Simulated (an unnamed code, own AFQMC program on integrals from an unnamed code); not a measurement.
# WC (triplet): quantum Monte Carlo beside coupled cluster at distance W1–C2 = 1.505 Å, def2-SVP, part 2 of 2

unnamed code, Gaussian basis, and an in-house AFQMC program on its integrals; all values are calculated; def2-SVP, frozen cores. The steps go on from the part before.

**9. CCSDT(Q) on UHF**

in.yaml reads:

```yaml
crystal:
  periodic: [false, false, false]
  atoms:
    - {symbol: W, position_ang: [0.000000, 0.000000, 0.000000]}
    - {symbol: C, position_ang: [0.000000, 0.000000, 1.505000]}
basis:
  gaussian: {orbitals: def2-SVP}
magnetization: {spin_polarized: true, initial_magnetization: 2}
correlation: {method: ccsdt_q, electrons: outside_noble_gas}
```

On the command line:

```sh
> dft run in.yaml --threads 1 --pin off --events-out ev --progress --plain --max-ram 1382MiB
```

Standard output, cut to the lines that bear on the results:

```text
Functional definition: HF
  name "HF"
  cite "Fock, Z. Phys. 61, 126 (1930) doi:10.1007/BF01340294"
  parent pbe
[...]
836 factors; integrals over basis functions are off by at most 1.7e-7 eV
[...]
a density is far from that of the atoms, so the factors are made again for it
886 factors; integrals over basis functions are off by at most 1.3e-7 eV
[...]
mean field -2828.79001811 eV, -103.9561157430 hartree, gradient 2.3e-6 eV, S^2 2.085436; 24 other end points of the search recorded, 0 dependent functions left out
determinant -2828.79001811 eV, -103.9561157430 hartree, with singles and doubles -2835.85071037 eV, -104.2155913975 hartree
determinant -2828.67275932 eV, -103.9518065617 hartree, with singles and doubles -2835.39727851 eV, -104.1989280838 hartree
determinant -2827.30095948 eV, -103.9013938476 hartree, with singles and doubles -2834.11773486 eV, -104.1519057222 hartree
[...]
determinant -2825.41730699 eV, -103.8321708952 hartree, with singles and doubles -2832.38559555 eV, -104.0882507766 hartree
determinant -2828.79001811 eV, -103.9561157430 hartree, with singles and doubles -2835.85337679 eV, -104.2156893866 hartree
determinant -2828.67275932 eV, -103.9518065617 hartree, with singles and doubles -2835.42524234 eV, -104.1999557357 hartree
5 core orbitals not correlated: weight in the atoms' cores, before any rotation towards them, 0.981 or more for the frozen orbitals, at most 0.012 for the correlated occupied ones
reference -2828.79001811 eV, -103.9561157430 hartree; 6, 4 occupied and 35, 37 virtual orbitals, 886 factors
second order -7.28563159 eV of doubles, -0.00000000 eV of singles
cycle   1  -6.53643684 eV  change    7.5e-1 eV  update   1.4e-1
[...]
cycle  21  -7.44786753 eV  change   -2.5e-7 eV  update   5.1e-7
perturbative correction -0.05744441 eV, -0.0021110431 hartree
Total energy: -2836.29533005 eV, -104.2319308694 hartree
```

It took 22 s on 1 thread of AMD EPYC 9R45 (Zen 5), shared host; peak memory 0.38 GiB.

From the report: ⟨S²⟩ of the determinant 2.085 (pure triplet: 2.00); correlation -7.5053 eV; T1 0.042; largest double amplitude 0.06.

**10. Phaseless AFQMC, CISD trial on UHF**

It reads the integrals that the CCSD(T) run on this determinant wrote.

On the command line:

```sh
> afqmc ham --method phaseless --trial cisd --walkers 60 --populations 1 --least-time 40 --time-step 0.005 --steps-per-block 50 --equilibration-blocks 40 --max-blocks 300 --target-error 0.00038 --factor-cut 1e-05 --start spin_pure --seed 5404 --release-times 0.24,0.6,1.2,2,3,4.2 --release-step 0.04 --release-every 4 --taylor-order 6
```

Standard output:

```text
orbitals 41  electrons 6 4  factors 347 of 463
reference energy -103.95611363 Eh
CCSD correlation -0.25957368 Eh in 15 cycles, weight of the determinant in the CISD state 0.8538
energy of the start -104.211344 Eh
 block  time / (1/Eh)  mean weight  energy / Eh
     1     0.250  1.0026  -104.209964
     2     0.500  1.0012  -104.215526
     3     0.750  0.9990  -104.221503
     4     1.000  0.9968  -104.222253
     5     1.250  0.9995  -104.224642
     6     1.500  0.9977  -104.249009
     7     1.750  0.9989  -104.239364
     8     2.000  0.9999  -104.238013
     9     2.250  1.0004  -104.225233
    10     2.500  1.0004  -104.252761
    17     4.250  0.9999  -104.224295
    25     6.250  1.0012  -104.224693
    33     8.250  1.0016  -104.223478
    41    10.250  1.0015  -104.225646
    49    12.250  1.0019  -104.239504
    57    14.250  0.9971  -104.222835
    65    16.250  0.9977  -104.239374
    73    18.250  0.9998  -104.224244
    81    20.250  1.0015  -104.233154
    89    22.250  1.0004  -104.234661
    97    24.250  0.9997  -104.229703
   105    26.250  1.0016  -104.231622
   113    28.250  0.9982  -104.224765
   121    30.250  0.9984  -104.237602
   129    32.250  1.0003  -104.236277
   137    34.250  1.0011  -104.218399
   145    36.250  0.9998  -104.240792
   153    38.250  1.0000  -104.221202
   161    40.250  1.0004  -104.227991
   169    42.250  1.0000  -104.258575
   177    44.250  1.0019  -104.240818
   185    46.250  1.0002  -104.235912
   193    48.250  1.0002  -104.257296
   201    50.250  1.0003  -104.252673
   209    52.250  0.9999  -104.233997
   217    54.250  0.9995  -104.214592
   225    56.250  1.0042  -104.226210
   233    58.250  1.0007  -104.221747
   241    60.250  0.9958  -104.243423
   249    62.250  0.9982  -104.236745
   257    64.250  0.9991  -104.221583
   265    66.250  0.9996  -104.249651
   273    68.250  0.9995  -104.223197
   281    70.250  0.9997  -104.219053
   289    72.250  0.9992  -104.221357
   297    74.250  0.9997  -104.236675
   305    76.250  1.0014  -104.226982
   313    78.250  0.9994  -104.223166
   321    80.250  0.9996  -104.226425
   329    82.250  1.0024  -104.222403
   337    84.250  0.9988  -104.221540
blocks merged  error / Eh  count
     1  0.000618  300
     2  0.000776  150
     4  0.000905  75
     8  0.001067  37
    16  0.001026  18
    32  0.001015  9
released: time / (1/Eh)  energy / Eh  error  mean overlap
  0.24  -104.231835  0.000930  1.0065
  0.60  -104.231621  0.000853  1.0083
  1.20  -104.229569  0.000805  1.0149
  2.00  -104.231506  0.001116  1.0040
  3.00  -104.230420  0.001315  1.0070
  4.20  -104.229996  0.002009  1.0306
energy -104.232326 +/- 0.001067 Eh
```

Energy -2836.3061 ± 0.0290 eV. Caveats: constraint bias not in the error; error above the target.

**11. Phaseless AFQMC, single-determinant trial on UHF**

It reads the integrals that the CCSD(T) run on this determinant wrote.

On the command line:

```sh
> afqmc ham --method phaseless --trial hf --walkers 120 --populations 1 --least-time 40 --time-step 0.005 --steps-per-block 20 --equilibration-blocks 160 --max-blocks 600 --target-error 0.00114 --factor-cut 1e-05 --start spin_pure --seed 1712 --taylor-order 6
```

Standard output:

```text
orbitals 41  electrons 6 4  factors 347 of 463
reference energy -103.95611363 Eh
CCSD correlation -0.25957368 Eh in 15 cycles, weight of the determinant in the CISD state 0.8538
energy of the start -103.958556 Eh
 block  time / (1/Eh)  mean weight  energy / Eh
     1     0.100  1.0025  -104.014763
     2     0.200  1.0018  -104.059977
     3     0.300  1.0029  -104.102105
     4     0.400  1.0024  -104.128055
     5     0.500  1.0019  -104.145777
     6     0.600  1.0021  -104.181704
     7     0.700  1.0012  -104.183269
     8     0.800  0.9994  -104.212860
     9     0.900  1.0025  -104.218436
    10     1.000  1.0005  -104.216949
    20     2.000  0.9983  -104.234024
    39     3.900  0.9987  -104.214699
    58     5.800  0.9990  -104.210889
    77     7.700  1.0005  -104.249817
    96     9.600  1.0000  -104.265635
   115    11.500  1.0011  -104.240867
   134    13.400  0.9994  -104.177363
   153    15.300  1.0006  -104.218274
   172    17.200  0.9987  -104.244592
   191    19.100  1.0015  -104.182752
   210    21.000  0.9997  -104.281317
   229    22.900  0.9991  -104.230424
   248    24.800  0.9990  -104.229107
   267    26.700  0.9992  -104.230319
   286    28.600  0.9987  -104.207595
   305    30.500  1.0014  -104.217792
   324    32.400  1.0007  -104.258004
   343    34.300  1.0015  -104.265150
   362    36.200  1.0011  -104.255787
   381    38.100  1.0006  -104.227417
   400    40.000  1.0012  -104.224006
   419    41.900  0.9989  -104.261054
   438    43.800  0.9993  -104.251299
   457    45.700  1.0003  -104.220210
   476    47.600  1.0018  -104.226239
   495    49.500  1.0004  -104.209621
   514    51.400  1.0009  -104.246110
   533    53.300  0.9994  -104.231636
   552    55.200  1.0019  -104.254536
   571    57.100  0.9987  -104.254219
   590    59.000  0.9986  -104.228394
   609    60.900  0.9994  -104.206791
   628    62.800  1.0030  -104.258723
   647    64.700  0.9974  -104.245397
   666    66.600  0.9989  -104.185121
   685    68.500  1.0000  -104.242541
   704    70.400  0.9971  -104.190627
   723    72.300  1.0005  -104.205969
   742    74.200  1.0012  -104.263763
blocks merged  error / Eh  count
     1  0.001279  600
     2  0.001722  300
     4  0.002237  150
     8  0.002752  75
    16  0.003088  37
    32  0.003530  18
    64  0.003012  9
energy -104.230258 +/- 0.003530 Eh
```

Energy -2836.2498 ± 0.0961 eV. The run doesn't count as converged. Caveats: constraint bias not in the error; error above the target.

**12. Free-projection AFQMC, CISD trial on UHF**

It reads the integrals that the CCSD(T) run on this determinant wrote.

On the command line:

```sh
> afqmc ham --method free --trial cisd --walkers 60 --time-step 0.03 --max-blocks 80 --target-error 0.00038 --factor-cut 1e-05 --seed 4105 --times 0,0.21,0.42,0.81,1.2,1.8,2.4,3 --taylor-order 8
```

Standard output:

```text
orbitals 41  electrons 6 4  factors 347 of 463
reference energy -103.95611363 Eh
CCSD correlation -0.25957368 Eh in 15 cycles, weight of the determinant in the CISD state 0.8538
repeat  energy at the last time / Eh  error
    10  -104.232482  0.002313
    20  -104.231098  0.001537
    30  -104.229322  0.001356
    40  -104.228951  0.001047
    50  -104.229467  0.000975
    60  -104.229743  0.000850
    70  -104.229790  0.000785
    80  -104.229776  0.000733
time / (1/Eh)  energy / Eh  error  mean overlap
  0.00  -104.216400  0.000484  1.1735
  0.21  -104.222876  0.000652  1.1727
  0.42  -104.225931  0.000598  1.1719
  0.81  -104.228325  0.000525  1.1730
  1.20  -104.229224  0.000541  1.1763
  1.80  -104.230192  0.000689  1.1851
  2.40  -104.230404  0.000740  1.1961
  3.00  -104.229776  0.000733  1.2213
energy -104.229776 +/- 0.000733 Eh
```

Energy -2836.2367 ± 0.0200 eV. Caveats: remainder of the start not in the error; error above the target.

**13. All levels side by side**

On the UHF determinant, counted from CCSDT(Q) (a yardstick, not exact):

```
                                                   level  energy (eV)  from CCSDT(Q) (kcal/mol)  statistical error (kcal/mol)
                                                      HF   -2828.7900                   +173.08                                       
                                                     MP2   -2836.0756                     +5.07                                       
                                                    CCSD   -2835.8533                    +10.19                                       
                                                 CCSD(T)   -2836.2306                     +1.49                                       
                                                CCSDT(Q)   -2836.2953                      0.00                                       
     Phaseless AFQMC, CISD trial, step 0.005, 60 walkers   -2836.3061                     -0.25                          0.67
Free-projection AFQMC, CISD trial, step 0.03, 60 walkers   -2836.2367                     +1.35                          0.46
```

The functionals' totals stand on their own zeros and serve differences with other points: PBE -2853.477 eV; r2SCAN -2853.890 eV; PBE0 -2852.069 eV; B3LYP -2854.340 eV; wB97M-V -2850.702 eV; B2PLYP -2847.178 eV.

**14. What came out**

The summary covers parts 1 to 2.

| quantity | value |
| --- | --- |
| CCSD(T) on UHF from CCSDT(Q) | +1.49 kcal/mol |
| Phaseless AFQMC, CISD trial on UHF from CCSDT(Q) | -0.25 ± 0.67 kcal/mol |
| Free-projection AFQMC, CISD trial on UHF from CCSDT(Q) | +1.35 ± 0.46 kcal/mol |

In words: On UHF the phaseless walk with the CISD trial lies -0.25 kcal/mol from CCSDT(Q), within three error bars. Free projection has no constraint; at the last time it gives +1.35 ± 0.46 kcal/mol, and from a start that isn't spin pure other spins can mix in. Error bars are statistical and leave out the constraint, the time step and what remains of the start. W carries a core potential, and spin-orbit coupling is left out.
